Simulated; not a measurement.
# TaO2: S on a O site, part 2 of 3

Aim: put S on a O site into a supercell of TaO2 (P4_2/mnm host), relax it, and see where its spin, its levels and any extra charge sit.

DFT PBE, scalar-relativistic, plane waves, PAW. The steps go on from the part before.

### 4 The neutral defect

input.yaml reads:

```yaml
crystal:
  lattice:
    - [5.007146, -5.007146, -2.876101]
    - [-5.007146, -5.007146, 2.876101]
    - [-5.007146, 5.007146, -8.628303]
  atoms:
    - { symbol: Ta, position: [0.9159989042, -0.0030409558, 0.8746154874], spin: 0.2 }
    - { symbol: Ta, position: [0.6169648029, 0.0010280875, 0.6286342735] }
    - { symbol: Ta, position: [0.3710858367, 0.5009131609, 0.8775007018] }
    - { symbol: Ta, position: [0.3772696568, -0.0005443582, 0.3704292391] }
    - { symbol: Ta, position: [0.1279802808, 5.10258e-05, 0.1116390463] }
    - { symbol: Ta, position: [0.125819585, 0.5036075343, 0.6270855495] }
    - { symbol: Ta, position: [0.8722145831, 0.5006404718, 0.3771063096] }
    - { symbol: Ta, position: [0.6205100372, 0.4957027696, 0.125143462] }
    - { symbol: Ta, position: [0.332809294, 0.000518728, 0.8930371691], spin: 0.2 }
    - { symbol: Ta, position: [0.1188293422, 0.0031440825, 0.6048852298] }
    - { symbol: Ta, position: [0.8810042051, 0.0001085606, 0.3760423978] }
    - { symbol: Ta, position: [0.8693946345, 0.4923778592, 0.8726809731] }
    - { symbol: Ta, position: [0.6248929419, 0.5023900166, 0.6265129388] }
    - { symbol: Ta, position: [0.6505435741, -0.0016783627, 0.1478615555], spin: 0.2 }
    - { symbol: Ta, position: [0.3719997832, 0.4988340913, 0.3745785701] }
    - { symbol: Ta, position: [0.12267577, 0.5038233891, 0.1269095591] }
    - { symbol: S, position: [0.6526251915, -0.0024999159, 0.9398006884], spin: 0.2 }
    - { symbol: O, position: [0.3945896259, 0.003298721, 0.6933714565] }
    - { symbol: O, position: [0.1549335429, 0.4988160392, 0.9468704477] }
    - { symbol: O, position: [0.1663297023, -0.0030904369, 0.4381156244] }
    - { symbol: O, position: [0.928780612, 0.0007692727, 0.1993652004] }
    - { symbol: O, position: [0.9036854989, 0.49353845, 0.6926769884] }
    - { symbol: O, position: [0.6595538882, 0.5013125833, 0.4468167853] }
    - { symbol: O, position: [0.4107180228, 0.5062537941, 0.2010519424] }
    - { symbol: O, position: [0.0841607805, -0.002867003, 0.7728191324] }
    - { symbol: O, position: [0.8361097891, 0.0019373684, 0.5530225133] }
    - { symbol: O, position: [0.5853365753, 0.4996463674, 0.8026661793] }
    - { symbol: O, position: [0.5977547811, -0.004343689, 0.3158080104] }
    - { symbol: O, position: [0.3734633121, 0.0020185467, 0.0782204995] }
    - { symbol: O, position: [0.3388162779, 0.504716257, 0.5555097559] }
    - { symbol: O, position: [0.088574889, 0.5012766298, 0.3044014651] }
    - { symbol: O, position: [0.8329443407, 0.4913099128, 0.0504035351] }
    - { symbol: O, position: [0.9498441536, 0.7711949277, 0.9425250809] }
    - { symbol: O, position: [0.6983673906, 0.7862744356, 0.6896717319] }
    - { symbol: O, position: [0.4218717076, 0.2841844216, 0.9490112663] }
    - { symbol: O, position: [0.4483445602, 0.7890816763, 0.4526111078] }
    - { symbol: O, position: [0.1979484508, 0.787975173, 0.1937159274] }
    - { symbol: O, position: [0.1993404104, 0.2899438648, 0.6968448554] }
    - { symbol: O, position: [0.9510446622, 0.2914208504, 0.4476472815] }
    - { symbol: O, position: [0.6955967338, 0.287434375, 0.2016714889] }
    - { symbol: O, position: [0.2809383512, 0.7161670334, 0.8086897533] }
    - { symbol: O, position: [0.0555881966, 0.7134014079, 0.5521490842] }
    - { symbol: O, position: [0.8034322242, 0.7075493398, 0.2996623809] }
    - { symbol: O, position: [0.8127195224, 0.2085878047, 0.7996444632] }
    - { symbol: O, position: [0.5453434552, 0.2120225014, 0.5499240153] }
    - { symbol: O, position: [0.5505889184, 0.7099542043, 0.0564587033] }
    - { symbol: O, position: [0.3087076729, 0.2147267648, 0.305194483] }
    - { symbol: O, position: [0.0635790325, 0.2256129248, 0.053910798] }
magnetization:
  spin_polarized: true
basis:
  ecutwfc: 420
  fft_grid_basis: typed
kpoints:
  mp_grid: { grid: [2, 2, 2] }
hamiltonian:
  xc: pbe
  pseudopotentials: { kind: paw }
scf:
  occupations: { method: gaussian, width: 0.05 }
output:
  forces: true
  stress: false
  eigenvalues: true
  bader: true
  write_density: true
  volumetric_format: npy
  populations: true
```

On the command line:

```
$ dft run input.yaml --threads 4 --pin off --max-ram 10240MiB --backend cpu --events-out ev --progress --plain --runs-dir out
```

Log:

```text
Warning: RAYON_NUM_THREADS=4 ignored (pool sized by the plan → 4); use --threads N
Engine: dft, aarch64-unknown-linux-gnu
Pseudopotentials: kind: paw
Pseudopotential: Ta, paw, valence charge 13, recommended cutoff 420 eV (normal), Ta.paw
Pseudopotential: S, paw, valence charge 6, recommended cutoff 420 eV (normal), S.paw
Pseudopotential: O, paw, valence charge 6, recommended cutoff 420 eV (normal), O.paw
Functional definition: PBE
  parameter kappa = 0.804
  parameter beta = 0.06672455060314922
  exchange = pbe_x(kappa = kappa, mu = beta*pi^2/3)
  correlation = pbe_c(beta = beta)
Crystal: 48 atoms, lattice volume = 576.866 Å³
Basis set: ecut = 420 eV, 11269 PW (Γ), exchange–correlation on 108×108×150 points (8 copies of the dense FFT grid, shifted against one another)
Bands: 249, of which v1, the nominal top of the filled ones, is band 200 counted from 1 (199 counted from 0)
Symmetry: 1 space group operations
Space group: P1 (ITA 1), of the structure as read, at distance tolerance 8.3e-5 Å
Magnetic group: BNS 1.1 (UNI 1), of the structure as read, at distance tolerance 8.3e-5 Å
k-points: 8
Non-local potential: Ta, projectors of the file, l = 0: 3, l = 1: 2, l = 2: 2, l = 3: 1
Non-local potential: S, projectors of the file, l = 0: 2, l = 1: 2, l = 2: 2
Non-local potential: O, projectors of the file, l = 0: 2, l = 1: 2, l = 2: 1
PAW form: soft (Blöchl's): semilocal exchange-correlation on the pseudo side does not see the compensation charge
PAW one-centre angular grid: Ta, 590 points (default); XC on 64 Gauss nodes
PAW one-centre angular grid: S, 110 points (default); XC on 64 Gauss nodes
PAW one-centre angular grid: O, 110 points (default); XC on 64 Gauss nodes
Initial density: superposition of atomic densities (chi_scale 0.1, normalization cell, long waves kept (reshape's long-wave potential 0.32 eV rms))
Starting moments: Σ|m| = 0.8 μB on 4 of 48 sites
Initial wavefunctions: pseudopotential atomic-orbital guess
Functional: x = pbe(κ = 0.804, μ = 0.2195149727645171), c = pbe(β = 0.06672455060314922)
SCF iter   1: F=—  HF=-177454.380800 eV  |F-HF|=—  |Δ(HF+E_count)|=         —  Δρ=3.07e-2 (↑2.98e-2 ↓3.07e-2)  dr2=3.51e1  dr2_m=2.01e-2  M=0.087 μB ∫|m|=0.163 μB  β_m=0.30  ethr=3.10e-3  ⟨swp⟩=6.0  Hψ=14965  notcnv=0  defer=268
Mixer restart at iter 1: flushing history
preconditioner: auto → Kerker (q_TF=auto, 2.567 Å⁻¹)  [metal: Δε(μ)=0.022 eV  Ē_g=11.112 eV  σ=0.050 eV  W_gap=0.24  n_scr=168 (ndim 8)  ℏωp=25.5 eV  f_vac=0.000  D(μ)=8.27/eV (n_scr^D=32)]
spin=Collinear: Kerker preconditioning applied to the charge; magnetization (m = ρ↑ − ρ↓) channel mixes plain (no charge-response kernel on spin).
SCF iter   2: F=—  HF=-177453.339237 eV  |F-HF|=—  |Δ(HF+E_count)|=    1.04e0  Δρ=2.29e-2 (↑2.22e-2 ↓2.29e-2)  dr2=2.00e1  dr2_m=1.04e-2  M=0.081 μB ∫|m|=0.146 μB  β_m=0.65  ethr=3.10e-3  ⟨swp⟩=1.4  Hψ=4602  notcnv=0  defer=334
[... 13 lines left out ...]
SCF iter  16: F=—  HF=-177451.360161 eV  |F-HF|=—  |Δ(HF+E_count)|=   6.01e-8  Δρ=3.68e-6 (↑3.68e-6 ↓3.68e-6)  dr2=3.61e-7  dr2_m=3.37e-12  M=-0.000 μB ∫|m|=0.000 μB  β_m=0.77  ethr=2.49e-10  ⟨swp⟩=2.0  Hψ=6155  notcnv=0  defer=637
SCF iter  17: F=—  HF=-177451.360161 eV  |F-HF|=—  |Δ(HF+E_count)|=   1.32e-8  Δρ=1.17e-6 (↑1.17e-6 ↓1.17e-6)  dr2=6.16e-8  dr2_m=8.13e-13  M=0.000 μB ∫|m|=0.000 μB  β_m=0.88  ethr=9.02e-11  ⟨swp⟩=2.0  Hψ=6057  notcnv=0  defer=637
SCF iter  18: F=-177451.360161 eV  HF=-177451.360161 eV  |F-HF|=2.04e-8  |Δ(HF+E_count)|=   2.01e-8  Δρ=6.64e-7 (↑6.64e-7 ↓6.64e-7)  dr2=3.00e-8  dr2_m=1.37e-13  M=0.000 μB ∫|m|=0.000 μB  ethr=1.54e-11  ⟨swp⟩=10.1  Hψ=16779  notcnv=0
SCF 1 converged in 18 iterations: F = -177451.360161 eV  dr2 = 3.00e-8
WARN: the starting moments were not kept: the SCF closed with an absolute magnetisation of 2.6e-6 μB, where they sum to 0.8 μB in size (4 sites). That is at most 0.1 of that sum. Measured as dr2_m measures the in/out step, that magnetisation stands 1.6e-13 eV from none, at or under the dr2_threshold of 1.0e-7 eV: it is no larger than a step whose dr2_m would equal this threshold. The system may hold no moment; this SCF shows only that its start led to no more than that. To try another start: raise the starting moments (crystal.atoms[].spin, magnetization.per_species, magnetization.initial_magnetization, or on a non-collinear deck that types none of these the spinor_matrix: blocks that start its atoms; where the total moment is fixed, keep their sum and leave initial_magnetization as it is; typed ones take the place of any that the run laid by itself, positive ones on a crystal's lanthanoids without a Hubbard term where scf.initial_density.shell_occupations: [] is typed) or, if the notice of its spin-set hold's release reads "site moments contracting" or "site moments show no strong build", lengthen the hold (scf.mixing.spin_hold: { on: { confirm: 4 } }). Each may lead to a state that holds a moment. A second SCF, from the converged charge density, with the starting moments and any scf.initial_density.shell_occupations laid on it anew, would have followed, and was not run: the deck does not ask for one (magnetization.retry_lost_moments is false, the default). To let it run, set magnetization.retry_lost_moments: true and run the deck again, where that key's refused combinations let it; where memory then withholds it, that run's warning says so.
SCF converged after 18 iterations
Magnetization: 0.0000 μB (200.0000 up, 200.0000 down)
Absolute magnetization: 0.0000 μB (∫|ρ↑−ρ↓|, with the PAW one-centre terms)
Spin contamination: 0.0000 ħ² per cell (⟨S²⟩ above its minimum at these occupations)
Per-site moments (μB) at R_I (Å): [(-2.2481350322621172e-8, 0.8052168867894444), (1.6491365716491768e-7, 0.8394537726187107), (9.985023460894574e-9, 0.8340576899334334), (7.13104213893401e-8, 0.80684848992844), (-3.003493652001029e-8, 0.8322275528152541), (4.933212599494475e-8, 0.8312448672553178), (-1.4641576024595379e-8, 0.8248191211637078), (-5.985237770227183e-8, 0.8351414460929271), (3.732291160682921e-9, 0.8109146198751986), (-4.594589127686745e-8, 0.8174959484800921), (8.12354193027754e-8, 0.8495335316142907), (9.706396305605975e-10, 0.8151168272569551), (5.472748031118853e-8, 0.8301407621423101), (1.0308878972368962e-7, 0.8362339156758263), (1.1996001660544843e-9, 0.8301997064560571), (-3.2827959476916995e-8, 0.8136623152039505), (4.595948679026191e-9, 0.9592039885119421), (-1.3907137242731726e-8, 0.8394537726187107), (-1.876821977501697e-9, 0.8340576899334334), (1.1408501733996987e-8, 0.8139217190111976), (2.758887101443343e-9, 0.8362339156758263), (-1.4535297657840786e-8, 0.8411518267538887), (7.591653913255168e-10, 0.8248191211637078), (9.079178332569863e-9, 0.8351414460929271), (7.295015942622959e-9, 0.8052168867894444), (3.5440603263328766e-9, 0.8506763047943169), (-5.957675035981211e-9, 0.8444888786968419), (1.2969547294798732e-8, 0.80684848992844), (2.3002685901138957e-8, 0.8222217647970135), (-1.4050638040691486e-8, 0.8312448672553178), (5.030406208159646e-9, 0.844361539987182), (1.2305199575378366e-8, 0.8389753643516109), (5.958786476685587e-9, 0.8151168272569551), (-1.2218941145111135e-8, 0.8301407621423101), (1.7480723850524666e-8, 0.8348012262748005), (-9.02319895646391e-9, 0.8452676533930509), (-3.873337671213273e-9, 0.8304318569660367), (-9.52505957743243e-9, 0.8424600809939053), (-3.857660600983062e-9, 0.8509653448314369), (1.4483629117866984e-8, 0.8505492659564722), (-4.4523884878061944e-9, 0.8363423597133424), (-7.76691782595618e-9, 0.850756744417874), (1.17884075701567e-8, 0.8531607762100624), (-2.1096115015582083e-9, 0.8303770972894725), (-1.0145974855262569e-8, 0.8485008636352847), (8.92992557673098e-9, 0.8488121705610524), (-6.1757340149652596e-9, 0.8301997064560571), (6.666920501751551e-9, 0.8136623152039505)]
Free energy (F): -177451.360161 eV
Harris-Foulkes:  -177451.360161 eV  (|F-HF|=2.04e-8)
Internal energy: -177451.350147 eV  (E = F + TS)
E sigma→0 (E₀):  -177451.355154 eV
Entropy (-TS):   -0.010013 eV (-0.209 meV/atom)
Fermi energy:    13.480979 eV
--- Per-component energies (eV) ---
  E_band       = -2734.609595
  E_kinetic    = 11396.645848
  E_local      = -22929.231726  (includes V_loc(G=0)·N_el)
  E_nonlocal   = 1744.105443
  E_hartree    = 8121.083280
  E_xc         = -5873.282203
  E_vxc        = -6262.201213  (∫ρ·V_xc dr)
  E_paw        = -139853.090982  (= ΣΔE_a)
  E_vpaw       = -2926.174650  (= ΣTr[D̂ρ^β])
  E_aug_tail   = 0.079959  (compensation charges beyond the density's cutoff)
  E_ewald      = -30057.659766
  E_smearing   = -0.010013  (= −TS)
  E_closure    = -0.000000  (closes the sum)
  Σ components = -177451.360161   (vs F -177451.360161, Δ=0.00e0)
--- Forces (eV/Å), atoms counted from 1 ---
  atom   1  Ta     0.02062953     0.01074255    -0.00151636
  atom   2  Ta     0.01284928     0.01765599     0.00075132
  atom   3  Ta    -0.00526657    -0.01088663    -0.00712523
  atom   4  Ta     0.01094198     0.03120134     0.01180578
  atom   5  Ta     0.03154166     0.01061534    -0.00354829
  atom   6  Ta     0.00883242    -0.01297358    -0.00251891
  atom   7  Ta     0.01587450    -0.02024088     0.00184557
  atom   8  Ta     0.01160996    -0.02673191     0.00067991
  atom   9  Ta     0.01256695     0.00408189    -0.04589237
  atom  10  Ta     0.01803595     0.00099788     0.01585591
  atom  11  Ta     0.03288203    -0.02238346    -0.01739486
  atom  12  Ta    -0.02803641    -0.00501618    -0.01804947
  atom  13  Ta    -0.03327012     0.00827756     0.00922536
  atom  14  Ta     0.01475142    -0.00160995     0.02380410
  atom  15  Ta    -0.02782915     0.02578020    -0.00195556
  atom  16  Ta    -0.03442259     0.01381456     0.01357294
  atom  17  S      0.00317200    -0.00109898     0.00007664
  atom  18  O     -0.01706311     0.00660895     0.00773575
  atom  19  O      0.00036307     0.00504776     0.00178192
  atom  20  O     -0.01776601     0.00613536    -0.00297627
  atom  21  O     -0.00454772     0.00883350     0.00650274
  atom  22  O      0.00825444    -0.00485352    -0.00922978
  atom  23  O     -0.00306845    -0.00253630     0.00462091
  atom  24  O      0.00567354    -0.00628532    -0.00019876
  atom  25  O     -0.01097008    -0.00328036     0.02120470
  atom  26  O     -0.00378067     0.00646817    -0.00649700
  atom  27  O      0.00288608     0.00122538    -0.00112952
  atom  28  O     -0.02079998     0.01454217     0.00035937
  atom  29  O     -0.00478176    -0.00012203     0.01979308
  atom  30  O      0.00411934    -0.00103677    -0.00483665
  atom  31  O      0.00863314    -0.01107150     0.00026460
  atom  32  O      0.00738506    -0.00946537    -0.00552902
  atom  33  O     -0.00875417    -0.00097800     0.00523926
  atom  34  O     -0.00173040    -0.01259025    -0.00177548
  atom  35  O      0.00644459     0.00498697     0.00027246
  atom  36  O      0.00236994    -0.00374609     0.00599632
  atom  37  O     -0.00551399    -0.00759466    -0.01212707
  atom  38  O      0.00203749    -0.00149510    -0.00157745
  atom  39  O      0.00204533     0.00243435     0.00371292
  atom  40  O      0.01043497     0.00612932     0.00573657
  atom  41  O     -0.00185269    -0.00182649     0.00289388
  atom  42  O     -0.00626533    -0.00748004    -0.00476234
  atom  43  O     -0.00241129     0.00276093     0.00332954
  atom  44  O     -0.00066044    -0.00322910     0.00123650
  atom  45  O      0.00094670     0.00406509    -0.00973551
  atom  46  O     -0.00258239    -0.00274323    -0.00650564
  atom  47  O     -0.00017971    -0.00244742     0.00030880
  atom  48  O     -0.01373882    -0.00865843    -0.00378534
  max |Σ_I F_I| component: 6.00e-5 eV/Å
--- Band table (eV; the first three rows and the last of 16) ---
[... 4 lines left out ...]
--- Löwdin populations: 48 sites ---
  site symbol       q [e]    m [muB]
     0     Ta     11.9005    -0.0000
     1     Ta     11.4795     0.0000
     2     Ta     11.5772     0.0000
     3     Ta     11.5120     0.0000
     4     Ta     11.7144    -0.0000
     5     Ta     11.5515     0.0000
     6     Ta     11.5279    -0.0000
     7     Ta     11.5530    -0.0000
     8     Ta     11.6907     0.0000
     9     Ta     11.4993    -0.0000
    10     Ta     11.7758     0.0000
    11     Ta     11.5453     0.0000
    12     Ta     11.5563     0.0000
    13     Ta     11.6866     0.0000
    14     Ta     11.5512     0.0000
    15     Ta     11.5417    -0.0000
    16      S      6.2268     0.0000
    17      O      6.6966    -0.0000
    18      O      6.6663    -0.0000
    19      O      6.6317     0.0000
    20      O      6.6461     0.0000
    21      O      6.6680    -0.0000
    22      O      6.6627     0.0000
    23      O      6.6631     0.0000
    24      O      6.5716     0.0000
    25      O      6.6606     0.0000
    26      O      6.6739    -0.0000
    27      O      6.6199     0.0000
    28      O      6.6049     0.0000
    29      O      6.6712    -0.0000
    30      O      6.6706     0.0000
    31      O      6.6715     0.0000
    32      O      6.6393     0.0000
    33      O      6.6708    -0.0000
    34      O      6.6552     0.0000
    35      O      6.6738    -0.0000
    36      O      6.6877    -0.0000
    37      O      6.6640    -0.0000
    38      O      6.6712    -0.0000
    39      O      6.6664     0.0000
    40      O      6.6589    -0.0000
    41      O      6.6692    -0.0000
    42      O      6.6698     0.0000
    43      O      6.6860    -0.0000
    44      O      6.6781    -0.0000
    45      O      6.6613     0.0000
    46      O      6.6727    -0.0000
    47      O      6.6382     0.0000
  spilling = 0.004172 (of n_electrons = 400.000000)
--- Bader charges: 48 sites ---
  site symbol  charge [e]  shift [e]    m [muB]
     0     Ta      2.0917     0.0015     0.0000
     1     Ta      2.6127     0.0032     0.0000
     2     Ta      2.4804     0.0032     0.0000
     3     Ta      2.5950     0.0043     0.0000
     4     Ta      2.2857     0.0026     0.0000
     5     Ta      2.5240     0.0036     0.0000
     6     Ta      2.5596     0.0038     0.0000
     7     Ta      2.5131     0.0033     0.0000
     8     Ta      2.4170     0.0027     0.0000
     9     Ta      2.5992     0.0045     0.0000
    10     Ta      2.1898     0.0034     0.0000
    11     Ta      2.5290     0.0037     0.0000
    12     Ta      2.5041     0.0034     0.0000
    13     Ta      2.4286     0.0026     0.0000
    14     Ta      2.5089     0.0033     0.0000
    15     Ta      2.5331     0.0036     0.0000
    16      S     -0.9699     0.0017     0.0000
    17      O     -1.2203     0.0010     0.0000
    18      O     -1.2448     0.0017     0.0000
    19      O     -1.2309     0.0026     0.0000
    20      O     -1.2161     0.0018     0.0000
    21      O     -1.2459     0.0017     0.0000
    22      O     -1.2433     0.0017     0.0000
    23      O     -1.2449     0.0017     0.0000
    24      O     -1.2299     0.0036     0.0000
    25      O     -1.2097     0.0014     0.0000
    26      O     -1.2494     0.0016     0.0000
    27      O     -1.2118     0.0027     0.0000
    28      O     -1.2392     0.0026     0.0000
    29      O     -1.2489     0.0016     0.0000
    30      O     -1.2495     0.0016     0.0000
    31      O     -1.2474     0.0015     0.0000
    32      O     -1.2271     0.0020     0.0000
    33      O     -1.2350     0.0013     0.0000
    34      O     -1.2365     0.0016     0.0000
    35      O     -1.2459     0.0015     0.0000
    36      O     -1.2543     0.0015     0.0000
    37      O     -1.2408     0.0017     0.0000
    38      O     -1.2498     0.0016     0.0000
    39      O     -1.2441     0.0016     0.0000
    40      O     -1.2381     0.0016     0.0000
    41      O     -1.2432     0.0016     0.0000
    42      O     -1.2488     0.0016     0.0000
    43      O     -1.2521     0.0014     0.0000
    44      O     -1.2498     0.0014     0.0000
    45      O     -1.2399     0.0016     0.0000
    46      O     -1.2375     0.0014     0.0000
    47      O     -1.2271     0.0021     0.0000
  estimated error of the sums over rays = 4.8e-4 e
```

Run time: 7.5 min. Hardware: 4 threads of Arm Neoverse N1, shared host; peak memory 3.7 GiB.

Density of the defect cell less that of the perfect one in a lattice plane of the grid's cell (edges 7.64 and 11.16 Å, at 0.000 of the third edge), which holds Ta and S and O.

Ten even steps from '0' (-5.97 e/Å³) to '9' (3.92 e/Å³):
```
6666677565105556
8666866356456456
7435764356665367
5456654556665566
6986556555655666
6655566456665666
5455566566555666
6656666666655655
6776666665556655
6655566666666666
6556655556666666
6667656666666566
6666555666765566
6666566655566666
6665566554566656
7555566656787546
6465666665567556
5656669854556666
6676525654566666
6666545656555666
```
Columns run along the first of these edges and rows up along the second, over one cell in 16 and 20 even steps from the bottom left corner. Atoms in the plane (fractional): Ta at (0.92, 0.87), Ta at (0.62, 0.63), Ta at (0.38, 0.37), Ta at (0.13, 0.11), Ta at (0.33, 0.89), Ta at (0.12, 0.60), Ta at (0.88, 0.38), Ta at (0.65, 0.15), S at (0.65, 0.94), O at (0.39, 0.69), O at (0.17, 0.44), O at (0.93, 0.20), O at (0.08, 0.77), O at (0.84, 0.55), O at (0.60, 0.32), O at (0.37, 0.08).

[end of part 2 of 3]
